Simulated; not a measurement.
# AlN: As on a Al site, part 3 of 4

Aim: put As on a Al site into a supercell of AlN (P6_3mc host), relax it, and see where its spin, its levels and any extra charge sit.

DFT PBE, scalar-relativistic, plane waves, PAW. Earlier steps stand in the parts before.

## Step 5: Energy-resolved densities of the defect cell

The COD entry's cell or inner coordinates are ideal or old and differ from later refinements, so a difference from it is no clean test against experiment.

File input.yaml:

```yaml
crystal:
  lattice:
    - [-4.6695, 2.695937, 4.981]
    - [4.6695, -2.695937, 4.981]
    - [4.6695, 8.087811, -4.981]
  atoms:
    - { symbol: As, position: [0.1631019076, -0.0032324985, 0.166674871] }
    - { symbol: Al, position: [0.665656017, 0.4995662292, 0.1668090916] }
    - { symbol: Al, position: [0.5051006708, 0.8323950722, 0.3380467659] }
    - { symbol: Al, position: [-0.0019393516, 0.3375700894, 0.3359255716] }
    - { symbol: Al, position: [0.8342320931, 0.6689247589, 0.5019483217] }
    - { symbol: Al, position: [0.3361295175, 0.1683151208, 0.5052226924] }
    - { symbol: Al, position: [0.1660883345, 0.4989500482, 0.6663712351] }
    - { symbol: Al, position: [0.6666968287, -0.0005316497, 0.6674299947] }
    - { symbol: Al, position: [0.4991540785, 0.3334140926, 0.8316181648] }
    - { symbol: Al, position: [-0.002205017, 0.8295680433, 0.8284402746] }
    - { symbol: Al, position: [0.8290852015, 0.168200117, -0.001990701] }
    - { symbol: Al, position: [0.3339203533, 0.6608206857, -0.0045737676] }
    - { symbol: Al, position: [0.2519187773, 0.4224757575, 0.1669065018] }
    - { symbol: Al, position: [0.7413637457, 0.9153544995, 0.1669226672] }
    - { symbol: Al, position: [0.5902571114, 0.2546416072, 0.3365237052] }
    - { symbol: Al, position: [0.0815554376, 0.7461681071, 0.3364392298] }
    - { symbol: Al, position: [0.9171883507, 0.0837068123, 0.5011814007] }
    - { symbol: Al, position: [0.4167818177, 0.5822260119, 0.5003876227] }
    - { symbol: Al, position: [0.25047294, 0.916241402, 0.6670050613] }
    - { symbol: Al, position: [0.7504065391, 0.4161994552, 0.6667351351] }
    - { symbol: Al, position: [0.5828608375, 0.7492463739, 0.83258692] }
    - { symbol: Al, position: [0.083298804, 0.2486185289, 0.8334234281] }
    - { symbol: Al, position: [0.9119863136, 0.5761071009, -0.0029811785] }
    - { symbol: Al, position: [0.4205035937, 0.0848608924, -0.0026819729] }
    - { symbol: "N", position: [0.3767735424, 0.2083746853, 0.1670288897] }
    - { symbol: "N", position: [0.8595206665, 0.6934034092, 0.1667485991] }
    - { symbol: "N", position: [0.6898333287, 0.0249824582, 0.3363041712] }
    - { symbol: "N", position: [0.19132062, 0.5211875687, 0.3331721351] }
    - { symbol: "N", position: [0.0235882054, 0.8588827528, 0.5021989672] }
    - { symbol: "N", position: [0.5239766108, 0.3563893026, 0.5002865017] }
    - { symbol: "N", position: [0.356715226, 0.689997485, 0.6662903811] }
    - { symbol: "N", position: [0.8573527955, 0.1906422066, 0.6675101247] }
    - { symbol: "N", position: [0.6880506336, 0.5232494065, 0.8314261985] }
    - { symbol: "N", position: [0.1905377953, 0.0228281142, 0.8334757008] }
    - { symbol: "N", position: [0.0249907288, 0.3544176352, 0.0006578546] }
    - { symbol: "N", position: [0.5205054488, 0.8555253502, -0.0024939349] }
    - { symbol: "N", position: [0.4423201242, 0.6132983672, 0.1668253683] }
    - { symbol: "N", position: [0.9112672327, 0.119489938, 0.167137524] }
    - { symbol: "N", position: [0.7766400275, 0.4485017524, 0.336385704] }
    - { symbol: "N", position: [0.2847678891, 0.9337716678, 0.3514903203] }
    - { symbol: "N", position: [0.107869573, 0.2732963885, 0.4998727242] }
    - { symbol: "N", position: [0.6099541077, 0.7724642108, 0.5031806285] }
    - { symbol: "N", position: [0.442799611, 0.1070819581, 0.6696375257] }
    - { symbol: "N", position: [0.9398191029, 0.6042972458, 0.6637488339] }
    - { symbol: "N", position: [0.7749153325, 0.9401115216, 0.8339070445] }
    - { symbol: "N", position: [0.2737827752, 0.4356990851, 0.83038191] }
    - { symbol: "N", position: [0.0998624117, 0.7473519864, -0.0187707583] }
    - { symbol: "N", position: [0.6070986431, 0.2787004162, -0.0026757469] }
magnetization:
  spin_polarized: true
basis:
  ecutwfc: 420
  fft_grid_basis: typed
kpoints:
  mp_grid: { grid: [2, 2, 2] }
hamiltonian:
  xc: pbe
  pseudopotentials: { kind: paw }
scf:
  occupations: { method: gaussian, width: 0.05 }
  n_extra_bands: 18
output:
  forces: true
  stress: false
  eigenvalues: true
  bader: false
  write_density: false
  volumetric_format: npy
  populations: true
  band_densities:
    - { e_range: [-1.54, -0.93] }
    - { e_range: [0.93, 1.54] }
    - { e_range: [-1.16, -0.91] }
  dos:
    e_range: [-30, 8]
    de: 0.02
    method: { smearing: { sigma: 0.03, scheme: gaussian } }
    projected: { site_lists: { Al: [Al], As: [As], "N": ["N"] } }
checkpoint:
  read: start.run
  write: ck
  compress: false
  write_wavefunctions: false
  write_every: 100000
```

Launch:

```console
dft run input.yaml --threads 4 --pin off --max-ram 10240MiB --backend cpu --events-out ev --progress --plain --runs-dir out
```

Standard output, shortened:

```text
Warning: checkpoint.read: spin seed differs: saved b777e1d450f6…, current 083a080d8c0e…; the loaded state replaces the seed-built initial guess (but the starting_ns of a DFT+U solve that opens without the state's occupation matrices), so the run may converge into the producing seed's [...]
Warning: RAYON_NUM_THREADS=4 ignored (pool sized by the plan → 4); use --threads N
scf.n_extra_bands = 18 over 102 filled bands (N_el = 204.0): the run solves 120 bands
[...]
Pseudopotentials: kind: paw
Pseudopotential: As, paw, valence charge 15, recommended cutoff 420 eV (normal), As.paw
[...]
    40      N      6.0353     0.0000
    41      N      6.0426     0.0000
    42      N      6.0424     0.0000
    43      N      6.0424     0.0000
    44      N      6.0349     0.0000
    45      N      6.0427     0.0000
    46      N      5.9593    -0.0000
    47      N      6.0429     0.0000
  spilling = 0.007674 (of n_electrons = 204.000000)
--- Band densities, each state counted as filled ---
  window                                       electrons  max residual (eV)  cut levels
  e_range: [-1.54, -0.93]            1.000000 + 1.000000             2.8e-6           0
  e_range: [0.93, 1.54]              3.125000 + 3.125000             4.3e-4           0
  e_range: [-1.16, -0.91]            1.000000 + 1.000000             2.8e-6           0
```

Run time: 22 s. Hardware: 4 threads of Arm Neoverse V2, shared host; peak memory 2 GiB.

A state near the Fermi level.

The state is localised: about 85 % lies on the atoms within 3.2 Å of the site, which are 40 % of all atoms; mostly on four N atoms 2.1 Å from the site (65 % together) and the As atom at the site (15 %). Its character is N 2p (65 %) and As 4s (20 %). The window holds 2 spin-orbitals, filled. The perfect supercell's gap is 4.2 eV at this level.

(Part 3 of 4 ends here.)
